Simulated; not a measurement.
# Ba2MgH6: normal modes, part 2 of 3

The task, for Ba2MgH6: relax the cell and get the zone-centre phonons.

DFT PBEsol, scalar-relativistic, plane waves, PAW. The steps go on from the part before.

### Step 3. Relaxing cell and atoms

Contents of input.yaml:

```yaml
crystal:
  lattice:
    - [5.7178188869, 0.0, 0.0]
    - [-2.8589094435, 4.9517764103, 0.0]
    - [0.0, 0.0, 4.53831009]
  atoms:
    - { symbol: Ba, position: [0.66666667, 0.33333333, 0.26703826] }
    - { symbol: Ba, position: [0.33333333, 0.66666667, 0.73296174] }
    - { symbol: Mg, position: [0.0, 0.0, 0.0] }
    - { symbol: H, position: [0.8296344, 0.6592688, 0.77532671] }
    - { symbol: H, position: [0.8296344, 0.1703656, 0.77532671] }
    - { symbol: H, position: [0.3407312, 0.1703656, 0.77532671] }
    - { symbol: H, position: [0.1703656, 0.3407312, 0.22467329] }
    - { symbol: H, position: [0.1703656, 0.8296344, 0.22467329] }
    - { symbol: H, position: [0.6592688, 0.8296344, 0.22467329] }
basis:
  ecutwfc: 420
kpoints:
  mp_grid: { grid: [6, 6, 6] }
hamiltonian:
  xc: pbesol
scf:
  occupations: { method: gaussian, width: 0.02 }
output:
  forces: true
  stress: true
  eigenvalues: true
relax:
  adjacent_minimum: "off"
  f_tol: 0.005
  max_steps: 80
  cell: { stress_tol: 0.05 }
```

The run is started by

```bash
> dft run input.yaml --threads 2 --pin off --max-ram 5120MiB --backend cpu --events-out ev --progress --plain --runs-dir out
```

Log:

```text
Warning: RAYON_NUM_THREADS=2 ignored (pool sized by the plan → 2); use --threads N
Engine: dft, aarch64-unknown-linux-gnu
Pseudopotentials: kind: paw
Pseudopotential: Ba, paw, valence charge 10, recommended cutoff 420 eV (normal), Ba.paw
Pseudopotential: Mg, paw, valence charge 10, recommended cutoff 420 eV (normal), Mg.paw
Pseudopotential: H, paw, valence charge 1, recommended cutoff 420 eV (normal), H.paw
Functional definition: PBEsol
  exchange = pbesol_x
  correlation = pbesol_c
Crystal: 9 atoms, lattice volume = 128.495 Å³
Basis set: ecut = 420 eV, 2559 PW (Γ), exchange–correlation on 80×80×64 points (8 copies of the dense FFT grid, shifted against one another)
Bands: 27, of which v1, the nominal top of the filled ones, is band 18 counted from 1 (17 counted from 0)
Symmetry: 12 space group operations
Space group: P-3m1 (ITA 164), of the structure as read, at distance tolerance 5.0e-5 Å
k-points: 34 of 216
Non-local potential: Ba, projectors of the file, l = 0: 3, l = 1: 2, l = 2: 2, l = 3: 2
Non-local potential: Mg, projectors of the file, l = 0: 3, l = 1: 2, l = 2: 1
Non-local potential: H, projectors of the file, l = 0: 2, l = 1: 1
PAW form: soft (Blöchl's): semilocal exchange-correlation on the pseudo side does not see the compensation charge
PAW frozen core: Ba, regenerated for the run's functional, and the local potential with it (the file was generated under x = pbe(κ = 0.804, μ = 0.2195149727645171), c = pbe(β = 0.06672455060314922))
PAW frozen core: Mg, regenerated for the run's functional, and the local potential with it (the file was generated under x = pbe(κ = 0.804, μ = 0.2195149727645171), c = pbe(β = 0.06672455060314922))
PAW one-centre angular grid: Ba, 194 points (default); XC on 64 Gauss nodes
PAW one-centre angular grid: Mg, 110 points (default); XC on 64 Gauss nodes
PAW one-centre angular grid: H, 110 points (default); XC on 64 Gauss nodes
Initial density: superposition of atomic densities (neutral atoms: chi_scale 0, normalization atom), corrected by the library's trained network
Initial wavefunctions: pseudopotential atomic-orbital guess
Functional: x = pbesol(κ = 0.804, μ = 0.12345679012345678), c = pbesol(β = 0.046)
SCF iter   1: F=—  HF=-13735.548189 eV  |F-HF|=—  |Δ(HF+E_count)|=         —  Δρ=7.75e-3  dr2=7.13e-2  ethr=1.77e-3  ⟨swp⟩=8.4  Hψ=5377  notcnv=0  defer=3
preconditioner: auto → Resta (q_TF=auto, 2.207 Å⁻¹)  ε∞=2.9  [insulator: Δε(μ)=2.612 eV  Ē_g=11.732 eV  σ=0.020 eV  W_gap=1.00  n_scr=26 (ndim 8)  ℏωp=16.0 eV  f_vac=0.000  D(μ)=0.00/eV (n_scr^D=0)  ε∞_Penn≈2.9]
SCF iter   2: F=—  HF=-13735.528330 eV  |F-HF|=—  |Δ(HF+E_count)|=   1.99e-2  Δρ=3.32e-3  dr2=1.39e-2  ethr=1.98e-4  ⟨swp⟩=2.8  Hψ=1573  notcnv=0  defer=109
SCF iter   3: F=—  HF=-13735.524543 eV  |F-HF|=—  |Δ(HF+E_count)|=   3.79e-3  Δρ=3.48e-4  dr2=1.38e-4  ethr=3.85e-5  ⟨swp⟩=2.9  Hψ=1563  notcnv=0  defer=109
SCF iter   4: F=—  HF=-13735.524562 eV  |F-HF|=—  |Δ(HF+E_count)|=   1.84e-5  Δρ=1.03e-4  dr2=1.33e-5  ethr=3.85e-7  ⟨swp⟩=2.2  Hψ=1283  notcnv=0  defer=109
SCF iter   5: F=—  HF=-13735.524562 eV  |F-HF|=—  |Δ(HF+E_count)|=   3.58e-7  Δρ=1.95e-5  dr2=6.59e-7  ethr=3.71e-8  ⟨swp⟩=2.0  Hψ=1313  notcnv=0  defer=109
SCF iter   6: F=-13735.524562 eV  HF=-13735.524562 eV  |F-HF|=5.19e-9  |Δ(HF+E_count)|=   3.97e-7  Δρ=3.83e-6  dr2=2.05e-8  ethr=2.78e-10  ⟨swp⟩=12.3  Hψ=5461  notcnv=0
SCF 1 converged in 6 iterations: F = -13735.524562 eV  dr2 = 2.05e-8
relax step   1: F+E_penalty+E_count = -13735.52456248 eV  Δ(F+E_penalty+E_count) = +0.000e0 eV  max|allowed force component| = 1.168e-1 eV/Å  Δτ_max = 0.0000 Å  P = -2.038 GPa  Ω = 128.495 Å³  (6 SCF iters, dr2 threshold 1.00e-7 eV, accepted)
Crystal: 9 atoms, lattice volume = 112.572 Å³
Basis set: ecut = 420 eV, 2217 PW (Γ), exchange–correlation on 80×80×64 points (8 copies of the dense FFT grid, shifted against one another)
Initial density: handed on by an earlier stage of this run
Initial wavefunctions: those handed on with the density
iter 1 solved again at ethr=7.42e-4 eV; its pass at ethr=3.10e-3 eV (dr2=2.67e-1 eV) is discarded
SCF iter   1: F=—  HF=-13735.483803 eV  |F-HF|=—  |Δ(HF+E_count)|=         —  Δρ=1.19e-2  dr2=2.68e-1  ethr=7.42e-4  ⟨swp⟩=1.7  Hψ=5866  notcnv=0
preconditioner: auto → Resta (q_TF=auto, 2.256 Å⁻¹)  ε∞=3.0  [insulator: Δε(μ)=2.672 eV  Ē_g=12.005 eV  σ=0.020 eV  W_gap=1.00  n_scr=20 (ndim 8)  ℏωp=17.1 eV  f_vac=0.000  D(μ)=0.00/eV (n_scr^D=0)  ε∞_Penn≈3.0]
SCF iter   2: F=—  HF=-13735.406338 eV  |F-HF|=—  |Δ(HF+E_count)|=   7.75e-2  Δρ=5.30e-3  dr2=5.90e-2  ethr=7.42e-4  ⟨swp⟩=2.1  Hψ=1292  notcnv=0
SCF iter   3: F=—  HF=-13735.386140 eV  |F-HF|=—  |Δ(HF+E_count)|=   2.02e-2  Δρ=6.14e-4  dr2=3.93e-4  ethr=1.64e-4  ⟨swp⟩=3.0  Hψ=1637  notcnv=0  defer=1
SCF iter   4: F=—  HF=-13735.386178 eV  |F-HF|=—  |Δ(HF+E_count)|=   3.72e-5  Δρ=1.84e-4  dr2=4.30e-5  ethr=1.09e-6  ⟨swp⟩=2.0  Hψ=1383  notcnv=0  defer=1
SCF iter   5: F=—  HF=-13735.386190 eV  |F-HF|=—  |Δ(HF+E_count)|=   1.24e-5  Δρ=3.39e-5  dr2=1.93e-6  ethr=1.19e-7  ⟨swp⟩=2.0  Hψ=1507  notcnv=0  defer=1
SCF iter   6: F=-13735.386190 eV  HF=-13735.386190 eV  |F-HF|=2.78e-8  |Δ(HF+E_count)|=   4.84e-7  Δρ=7.10e-6  dr2=1.02e-7  ethr=2.50e-9  ⟨swp⟩=7.3  Hψ=4615  notcnv=0
SCF 2 converged in 6 iterations: F = -13735.386190 eV  dr2 = 1.02e-7
relax step   2: F+E_penalty+E_count = -13735.38619037 eV  Δ(F+E_penalty+E_count) = +1.384e-1 eV  max|allowed force component| = 5.713e-1 eV/Å  Δτ_max = 0.1127 Å  P = +3.783 GPa  Ω = 112.572 Å³  energy of the carried Pulay correction = +8.139e-3 eV  (6 SCF iters, dr2 threshold 9.00e-7 eV, rejected (line search))
Crystal: 9 atoms, lattice volume = 122.479 Å³
Basis set: ecut = 420 eV, 2379 PW (Γ), exchange–correlation on 80×80×64 points (8 copies of the dense FFT grid, shifted against one another)
iter 1 solved again at ethr=3.42e-4 eV; its pass at ethr=3.10e-3 eV (dr2=1.23e-1 eV) is discarded
SCF iter   1: F=—  HF=-13735.623807 eV  |F-HF|=—  |Δ(HF+E_count)|=         —  Δρ=7.67e-3  dr2=1.24e-1  ethr=3.42e-4  ⟨swp⟩=2.0  Hψ=6578  notcnv=0
preconditioner: auto → Resta (q_TF=auto, 2.225 Å⁻¹)  ε∞=2.9  [insulator: Δε(μ)=2.649 eV  Ē_g=11.830 eV  σ=0.020 eV  W_gap=1.00  n_scr=20 (ndim 8)  ℏωp=16.4 eV  f_vac=0.000  D(μ)=0.00/eV (n_scr^D=0)  ε∞_Penn≈2.9]
SCF iter   2: F=—  HF=-13735.589544 eV  |F-HF|=—  |Δ(HF+E_count)|=   3.43e-2  Δρ=3.49e-3  dr2=2.64e-2  ethr=3.42e-4  ⟨swp⟩=2.0  Hψ=1303  notcnv=0
SCF iter   3: F=—  HF=-13735.581298 eV  |F-HF|=—  |Δ(HF+E_count)|=   8.25e-3  Δρ=4.11e-4  dr2=1.74e-4  ethr=7.34e-5  ⟨swp⟩=2.9  Hψ=1620  notcnv=0
SCF iter   4: F=—  HF=-13735.581363 eV  |F-HF|=—  |Δ(HF+E_count)|=   6.51e-5  Δρ=9.86e-5  dr2=1.28e-5  ethr=4.84e-7  ⟨swp⟩=2.1  Hψ=1472  notcnv=0
SCF iter   5: F=—  HF=-13735.581358 eV  |F-HF|=—  |Δ(HF+E_count)|=   5.13e-6  Δρ=1.86e-5  dr2=5.67e-7  ethr=3.56e-8  ⟨swp⟩=2.0  Hψ=1526  notcnv=0
SCF iter   6: F=—  HF=-13735.581359 eV  |F-HF|=—  |Δ(HF+E_count)|=   1.33e-6  Δρ=3.98e-6  dr2=2.90e-8  ethr=1.57e-9  ⟨swp⟩=2.3  Hψ=1541  notcnv=0
SCF iter   7: F=—  HF=-13735.581359 eV  |F-HF|=—  |Δ(HF+E_count)|=  3.13e-10  Δρ=6.55e-7  dr2=4.07e-10  ethr=8.04e-11  ⟨swp⟩=2.2  Hψ=1523  notcnv=0
SCF iter   8: F=-13735.581359 eV  HF=-13735.581359 eV  |F-HF|=0.00e0  |Δ(HF+E_count)|=  9.46e-11  Δρ=1.03e-7  dr2=1.82e-11  ethr=1.00e-12  ⟨swp⟩=5.9  Hψ=3425  notcnv=0
SCF 3 converged in 8 iterations: F = -13735.581359 eV  dr2 = 1.82e-11
relax step   3: F+E_penalty+E_count = -13735.58135948 eV  Δ(F+E_penalty+E_count) = -5.680e-2 eV  max|allowed force component| = 7.005e-2 eV/Å  Δτ_max = 0.0479 Å  P = -0.379 GPa  Ω = 122.479 Å³  energy of the carried Pulay correction = +2.954e-3 eV  (8 SCF iters, accepted)
Crystal: 9 atoms, lattice volume = 121.816 Å³
iter 1 solved again at ethr=2.90e-6 eV; its pass at ethr=3.10e-3 eV (dr2=1.04e-3 eV) is discarded
SCF iter   1: F=—  HF=-13735.587250 eV  |F-HF|=—  |Δ(HF+E_count)|=         —  Δρ=9.83e-4  dr2=8.50e-4  ethr=2.90e-6  ⟨swp⟩=2.2  Hψ=5847  notcnv=0
preconditioner: auto → Resta (q_TF=auto, 2.227 Å⁻¹)  ε∞=2.9  [insulator: Δε(μ)=2.709 eV  Ē_g=11.848 eV  σ=0.020 eV  W_gap=1.00  n_scr=20 (ndim 8)  ℏωp=16.5 eV  f_vac=0.000  D(μ)=0.00/eV (n_scr^D=0)  ε∞_Penn≈2.9]
SCF iter   2: F=—  HF=-13735.587115 eV  |F-HF|=—  |Δ(HF+E_count)|=   1.35e-4  Δρ=4.98e-4  dr2=2.04e-4  ethr=2.36e-6  ⟨swp⟩=1.0  Hψ=918  notcnv=0
SCF iter   3: F=—  HF=-13735.587074 eV  |F-HF|=—  |Δ(HF+E_count)|=   4.10e-5  Δρ=4.19e-5  dr2=1.71e-6  ethr=5.68e-7  ⟨swp⟩=2.0  Hψ=1110  notcnv=0
SCF iter   4: F=-13735.587074 eV  HF=-13735.587074 eV  |F-HF|=1.59e-8  |Δ(HF+E_count)|=   5.45e-8  Δρ=6.92e-6  dr2=4.20e-8  ethr=1.19e-9  ⟨swp⟩=8.2  Hψ=4725  notcnv=0
SCF 4 converged in 4 iterations: F = -13735.587074 eV  dr2 = 4.20e-8
relax step   4: F+E_penalty+E_count = -13735.58707368 eV  Δ(F+E_penalty+E_count) = -5.714e-3 eV  max|allowed force component| = 2.217e-2 eV/Å  Δτ_max = 0.0192 Å  P = -0.115 GPa  Ω = 121.816 Å³  energy of the carried Pulay correction = +3.288e-3 eV  (4 SCF iters, dr2 threshold 4.29e-7 eV, accepted)
Crystal: 9 atoms, lattice volume = 121.401 Å³
iter 1 solved again at ethr=1.18e-6 eV; its pass at ethr=3.10e-3 eV (dr2=4.25e-4 eV) is discarded
SCF iter   1: F=—  HF=-13735.587797 eV  |F-HF|=—  |Δ(HF+E_count)|=         —  Δρ=4.97e-4  dr2=4.28e-4  ethr=1.18e-6  ⟨swp⟩=2.4  Hψ=5455  notcnv=0
preconditioner: auto → Resta (q_TF=auto, 2.228 Å⁻¹)  ε∞=2.9  [insulator: Δε(μ)=2.722 eV  Ē_g=11.857 eV  σ=0.020 eV  W_gap=1.00  n_scr=20 (ndim 8)  ℏωp=16.5 eV  f_vac=0.000  D(μ)=0.00/eV (n_scr^D=0)  ε∞_Penn≈2.9]
SCF iter   2: F=—  HF=-13735.587684 eV  |F-HF|=—  |Δ(HF+E_count)|=   1.14e-4  Δρ=2.28e-4  dr2=8.54e-5  ethr=1.18e-6  ⟨swp⟩=1.5  Hψ=978  notcnv=0
SCF iter   3: F=—  HF=-13735.587650 eV  |F-HF|=—  |Δ(HF+E_count)|=   3.32e-5  Δρ=2.32e-5  dr2=7.26e-7  ethr=2.37e-7  ⟨swp⟩=2.0  Hψ=1146  notcnv=0
SCF iter   4: F=—  HF=-13735.587649 eV  |F-HF|=—  |Δ(HF+E_count)|=   9.45e-7  Δρ=7.30e-6  dr2=8.33e-8  ethr=1.10e-10  ⟨swp⟩=8.3  Hψ=5220  notcnv=0
SCF iter   5: F=-13735.587649 eV  HF=-13735.587649 eV  |F-HF|=5.20e-10  |Δ(HF+E_count)|=   8.06e-9  Δρ=8.42e-7  dr2=1.50e-9  ethr=1.10e-10  ⟨swp⟩=4.0  Hψ=2882  notcnv=0
SCF 5 converged in 5 iterations: F = -13735.587649 eV  dr2 = 1.50e-9
relax step   5: F+E_penalty+E_count = -13735.58764942 eV  Δ(F+E_penalty+E_count) = -5.757e-4 eV  max|allowed force component| = 1.681e-2 eV/Å  Δτ_max = 0.0053 Å  P = +0.045 GPa  Ω = 121.401 Å³  energy of the carried Pulay correction = +3.497e-3 eV  (5 SCF iters, dr2 threshold 3.96e-8 eV, accepted)
Crystal: 9 atoms, lattice volume = 121.433 Å³
iter 1 solved again at ethr=5.12e-7 eV; its pass at ethr=3.10e-3 eV (dr2=1.84e-4 eV) is discarded
SCF iter   1: F=—  HF=-13735.587982 eV  |F-HF|=—  |Δ(HF+E_count)|=         —  Δρ=3.28e-4  dr2=1.73e-4  ethr=5.12e-7  ⟨swp⟩=3.1  Hψ=5195  notcnv=0
preconditioner: auto → Resta (q_TF=auto, 2.228 Å⁻¹)  ε∞=2.9  [insulator: Δε(μ)=2.710 eV  Ē_g=11.855 eV  σ=0.020 eV  W_gap=1.00  n_scr=20 (ndim 8)  ℏωp=16.5 eV  f_vac=0.000  D(μ)=0.00/eV (n_scr^D=0)  ε∞_Penn≈2.9]
SCF iter   2: F=—  HF=-13735.587942 eV  |F-HF|=—  |Δ(HF+E_count)|=   4.05e-5  Δρ=1.61e-4  dr2=3.76e-5  ethr=4.80e-7  ⟨swp⟩=1.1  Hψ=921  notcnv=0
SCF iter   3: F=—  HF=-13735.587919 eV  |F-HF|=—  |Δ(HF+E_count)|=   2.28e-5  Δρ=1.33e-5  dr2=2.61e-7  ethr=1.04e-7  ⟨swp⟩=2.0  Hψ=1119  notcnv=0
SCF iter   4: F=—  HF=-13735.587916 eV  |F-HF|=—  |Δ(HF+E_count)|=   3.33e-6  Δρ=2.69e-6  dr2=9.14e-9  ethr=4.91e-11  ⟨swp⟩=8.4  Hψ=4947  notcnv=0
SCF iter   5: F=-13735.587916 eV  HF=-13735.587916 eV  |F-HF|=1.78e-10  |Δ(HF+E_count)|=   1.04e-9  Δρ=6.79e-7  dr2=4.92e-10  ethr=2.54e-11  ⟨swp⟩=2.7  Hψ=3325  notcnv=0
SCF 6 converged in 5 iterations: F = -13735.587916 eV  dr2 = 4.92e-10
relax step   6: F+E_penalty+E_count = -13735.58791574 eV  Δ(F+E_penalty+E_count) = -2.663e-4 eV  max|allowed force component| = 3.329e-3 eV/Å  Δτ_max = 0.0048 Å  P = +0.009 GPa  Ω = 121.433 Å³  energy of the carried Pulay correction = +3.481e-3 eV  (5 SCF iters, dr2 threshold 1.77e-8 eV, accepted)
Basis set: ecut = 420 eV, 2379 PW (Γ), exchange–correlation on 80×80×60 points (8 copies of the dense FFT grid, shifted against one another)
Initial wavefunctions: pseudopotential atomic-orbital guess (no wavefunctions were taken with the density)
iter 1 solved again at ethr=5.33e-7 eV; its pass at ethr=3.10e-3 eV (dr2=1.92e-4 eV) is discarded
SCF iter   1: F=—  HF=-13735.584907 eV  |F-HF|=—  |Δ(HF+E_count)|=         —  Δρ=1.11e-4  dr2=1.53e-6  ethr=5.33e-7  ⟨swp⟩=3.0  Hψ=8100  notcnv=0
preconditioner: auto → Resta (q_TF=auto, 2.228 Å⁻¹)  ε∞=2.9  [insulator: Δε(μ)=2.712 eV  Ē_g=11.855 eV  σ=0.020 eV  W_gap=1.00  n_scr=20 (ndim 8)  ℏωp=16.5 eV  f_vac=0.000  D(μ)=0.00/eV (n_scr^D=0)  ε∞_Penn≈2.9]
SCF iter   2: F=—  HF=-13735.584920 eV  |F-HF|=—  |Δ(HF+E_count)|=   1.35e-5  Δρ=5.72e-5  dr2=3.78e-7  ethr=4.26e-9  ⟨swp⟩=2.1  Hψ=1532  notcnv=0
SCF iter   3: F=—  HF=-13735.584923 eV  |F-HF|=—  |Δ(HF+E_count)|=   2.49e-6  Δρ=1.96e-6  dr2=6.63e-10  ethr=1.05e-9  ⟨swp⟩=2.0  Hψ=1134  notcnv=0
SCF iter   4: F=-13735.584923 eV  HF=-13735.584923 eV  |F-HF|=3.09e-11  |Δ(HF+E_count)|=   3.32e-9  Δρ=1.86e-7  dr2=1.42e-11  ethr=1.00e-12  ⟨swp⟩=7.6  Hψ=4013  notcnv=0
SCF 7 converged in 4 iterations: F = -13735.584923 eV  dr2 = 1.42e-11
relax step   7: F+E_penalty+E_count = -13735.58492275 eV  Δ(F+E_penalty+E_count) = +2.993e-3 eV  max|allowed force component| = 3.295e-3 eV/Å  Δτ_max = 0.0000 Å  P = -0.013 GPa  Ω = 121.433 Å³  stress off target by 1.57e-2 GPa  SCF on the basis re-selected at this cell (its energy is not comparable with the rows above)  (4 SCF iters)
basis re-selected at this cell: Δ(F+E_penalty+E_count) = +2.993e-3 eV, ΔP = -0.021 GPa vs the last step (what re-selecting the basis moved, of the pressure what is left beyond the Pulay correction that the steps carried, after the strain that the cell walked since its last selection, with what the two solves' SCF thresholds leave and, on support functions, any second-order correction that the steps lacked; it is no measure of the basis error at this ecutwfc). The dense FFT grid was sized anew with the basis: this SCF ran on 40×40×30 points, the steps before it on 40×40×32, so part of this shift can come from that change (see relax.cell in the input reference). This SCF's stress stands 1.57e-2 GPa from its target on what of the cell is left free (relax.cell.stress_tol is 5.00e-2 GPa) and its largest allowed force component is 3.29e-3 eV/Å (relax.f_tol is 5.00e-3 eV/Å): within both
SCF converged after 4 iterations
Free energy (F): -13735.584923 eV
Harris-Foulkes:  -13735.584923 eV  (|F-HF|=3.09e-11)
Internal energy: -13735.584923 eV  (E = F + TS)
E sigma→0 (E₀):  -13735.584923 eV
Fermi energy:    7.162523 eV
--- Per-component energies (eV) ---
  E_band       = -446.026010
  E_kinetic    = 494.812028
  E_local      = -2311.046621  (includes V_loc(G=0)·N_el)
  E_nonlocal   = 220.310802
  E_hartree    = 816.696153
  E_xc         = -417.624801
  E_vxc        = -380.459673  (∫ρ·V_xc dr)
  E_paw        = -10564.280351  (= ΣΔE_a)
  E_vpaw       = -103.027843  (= ΣTr[D̂ρ^β])
  E_aug_tail   = -0.006956  (compensation charges beyond the density's cutoff)
  E_ewald      = -1974.806906
  E_core_change = 0.361729  (= ΣΔE_core)
  E_smearing   = -0.000000  (= −TS)
  E_closure    = 0.000000  (closes the sum)
  Σ components = -13735.584923   (vs F -13735.584923, Δ=0.00e0)
--- Forces (eV/Å), atoms counted from 1 ---
  atom   1  Ba     0.00000000     0.00000000     0.00329452
  atom   2  Ba    -0.00000000    -0.00000000    -0.00329452
  atom   3  Mg     0.00000000    -0.00000000     0.00000000
  atom   4  H      0.00000000    -0.00069435    -0.00258217
  atom   5  H     -0.00060133     0.00034718    -0.00258217
  atom   6  H      0.00060133     0.00034718    -0.00258217
  atom   7  H     -0.00000000     0.00069435     0.00258217
  atom   8  H      0.00060133    -0.00034718     0.00258217
  atom   9  H     -0.00060133    -0.00034718     0.00258217
  max |Σ_I F_I| component: 1.63e-18 eV/Å
--- Stress (GPa, compression-positive) ---
       -0.015672       0.000000      -0.000000
        0.000000      -0.015672      -0.000000
       -0.000000      -0.000000      -0.006738
  P = ⅓ Tr σ = -0.0127 GPa (-0.127 kbar)
--- Band table (eV; the first three rows and the last of 34) ---
  k-point 0: bands = ["-67.6499", "-34.6030", "-34.5909", "-34.5909", "-20.4356", "-20.2226", "-5.9772", "-5.9772", "-5.7225", "-5.3777", "-5.3777", "-5.1582", "0.6303", "3.3347", "3.6552", "3.6552", "5.7383", "5.7383", "8.5183", "9.7442", "9.7442", "11.2534", "11.2534", "11.4937", "11.5375", "12.2032", "12.2032"]
  k-point 1: bands = ["-67.6499", "-34.6030", "-34.5909", "-34.5909", "-20.4179", "-20.2317", "-5.9273", "-5.9273", "-5.7934", "-5.4007", "-5.4007", "-5.3217", "0.9464", "3.4732", "3.6047", "3.6047", "5.3263", "5.3263", "8.9279", "9.9721", "9.9721", "10.1575", "11.9069", "11.9069", "12.3628", "12.3628", "13.2050"]
  k-point 2: bands = ["-67.6499", "-34.6031", "-34.5909", "-34.5909", "-20.3732", "-20.2591", "-5.9049", "-5.8000", "-5.8000", "-5.6431", "-5.4742", "-5.4742", "1.6872", "3.4959", "3.5721", "3.5721", "4.5858", "4.5858", "9.9315", "10.0418", "10.5918", "10.5918", "12.4081", "12.4081", "12.8171", "12.8171", "13.5235"]
  k-point 33: bands = ["-67.6499", "-34.6032", "-34.5909", "-34.5909", "-20.3088", "-20.3088", "-6.2597", "-6.2597", "-5.7863", "-5.6488", "-5.2346", "-5.2346", "2.5393", "3.8620", "3.8620", "3.8729", "4.8093", "4.8093", "9.3284", "9.3916", "10.3696", "10.3696", "10.7201", "10.7201", "12.4934", "12.4934", "13.3513"]
--- Relaxed structure (6 steps of the walk, 5 accepted, 1 SCFs on fresh bases) ---
  F+E_penalty+E_count = -13735.58492275 eV   max|allowed force component| = 3.295e-3 eV/Å   (the final SCF, on the basis selected at the relaxed cell)
  cell:  # Å, volume = 121.4334 Å³
    - [5.610560464957674, 2.8325939633840614e-11, 1.1638787681735635e-33]
    - [-2.805280232503368, 4.8588878921078145, -2.0938622543487886e-33]
    - [9.23786300625433e-34, -1.3856794509381496e-33, 4.454459260834902]
  atoms:
    - { symbol: Ba, position: [0.6666666666666666, 0.33333333333333337, 0.26714996125667784] }
    - { symbol: Ba, position: [0.3333333333333333, 0.6666666666666666, 0.7328500387433224] }
    - { symbol: Mg, position: [4.873206203250168e-20, 9.746412406415107e-20, -4.636507688359277e-69] }
    - { symbol: H, position: [0.826301814700978, 0.6526036294019558, 0.7728505845919748] }
    - { symbol: H, position: [0.826301814700978, 0.17369818529902206, 0.7728505845919748] }
    - { symbol: H, position: [0.34739637059804407, 0.17369818529902206, 0.7728505845919748] }
    - { symbol: H, position: [0.17369818529902203, 0.3473963705980441, 0.22714941540802522] }
    - { symbol: H, position: [0.173698185299022, 0.8263018147009779, 0.22714941540802522] }
    - { symbol: H, position: [0.6526036294019559, 0.8263018147009779, 0.22714941540802522] }
```

Run time: 28 s. Hardware: 2 threads of Arm Neoverse V1, shared host; peak memory 0.45 GiB.

The steps of the relaxation:

| step | energy from step 1 (eV/cell) | largest force component (eV/Å) | pressure (GPa) | volume (Å³) |
| --- | --- | --- | --- | --- |
| 1 | 0.0000 | 0.1168 | -2.04 | 128.49 |
| 2 | 0.1384 | 0.5713 | 3.78 | 112.57 |
| 3 | -0.0568 | 0.0700 | -0.38 | 122.48 |
| 4 | -0.0625 | 0.0222 | -0.12 | 121.82 |
| 5 | -0.0631 | 0.0168 | 0.05 | 121.40 |
| 6 | -0.0634 | 0.0033 | 0.01 | 121.43 |
| 7 | -0.0604 | 0.0033 | -0.01 | 121.43 |

Step 1 is the start. Step 7 repeats the geometry before it on a plane-wave basis chosen anew for that cell, so its energy need not be comparable with the rows above. Step 2 was tried and not accepted.

|  | before | after | change |
| --- | --- | --- | --- |
| a (Å) | 5.718 | 5.611 | -1.9 % |
| b (Å) | 5.718 | 5.611 | -1.9 % |
| c (Å) | 4.538 | 4.454 | -1.8 % |
| volume (Å³/atom) | 14.28 | 13.49 | -5.5 % |
| shortest distance (Å) | 1.971 | 1.968 | -0.2 % |
| space group (0.01 Å) | P-3m1 | P-3m1 | same |

The run keeps the 12 symmetry operations of the start, so it could not have lowered the symmetry.

[end of part 2 of 3]
